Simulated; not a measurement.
# BIr: the effect of functional

The system is BIr.

```xyz
2
Lattice="3.0010 0.0000 0.0000 -1.5005 2.5989 0.0000 0.0000 0.0000 2.6664" Properties=species:S:1:pos:R:3 pbc="T T T"
Ir    1.5005    0.8663    0.0000
B     0.0000    0.0000    1.3332
```

The cell comes from a database or a generator and needn't be the stable form of this composition.

The cell isn't the ideal one: volume scaled by 0.96.

Alike in all runs:

| Property | Result |
| --- | --- |
| Program | unnamed code |
| Task | single point |
| Potentials or basis | all-electron LAPW, scalar-relativistic |
| Basis error allowed | 0.001 eV/atom |
| k mesh | 10 × 10 × 10 |
| Occupations | fermi-dirac, width 0.05 eV |
| Spin | no spin polarisation |

```tsv
functional	cutoff	pressure (GPa)
LDA	308 eV (chosen from the basis error)	?
PBEsol	306 eV (chosen from the basis error)	8.4
r2SCAN	306 eV (chosen from the basis error)	12.3
```

Problem. What does the run with functional LDA give?

Solution. Pressure 2.7 GPa.

Wall-clock times with 2 atoms in the input: LDA single point, 22 s; PBEsol single point, 26 s; r2SCAN single point, 30 s. They ran on one thread of Intel Xeon Platinum 8259CL (Skylake/Cascade Lake). Each time covers all that its run computed. The hosts were shared, so the times are rough. The program was a development build.
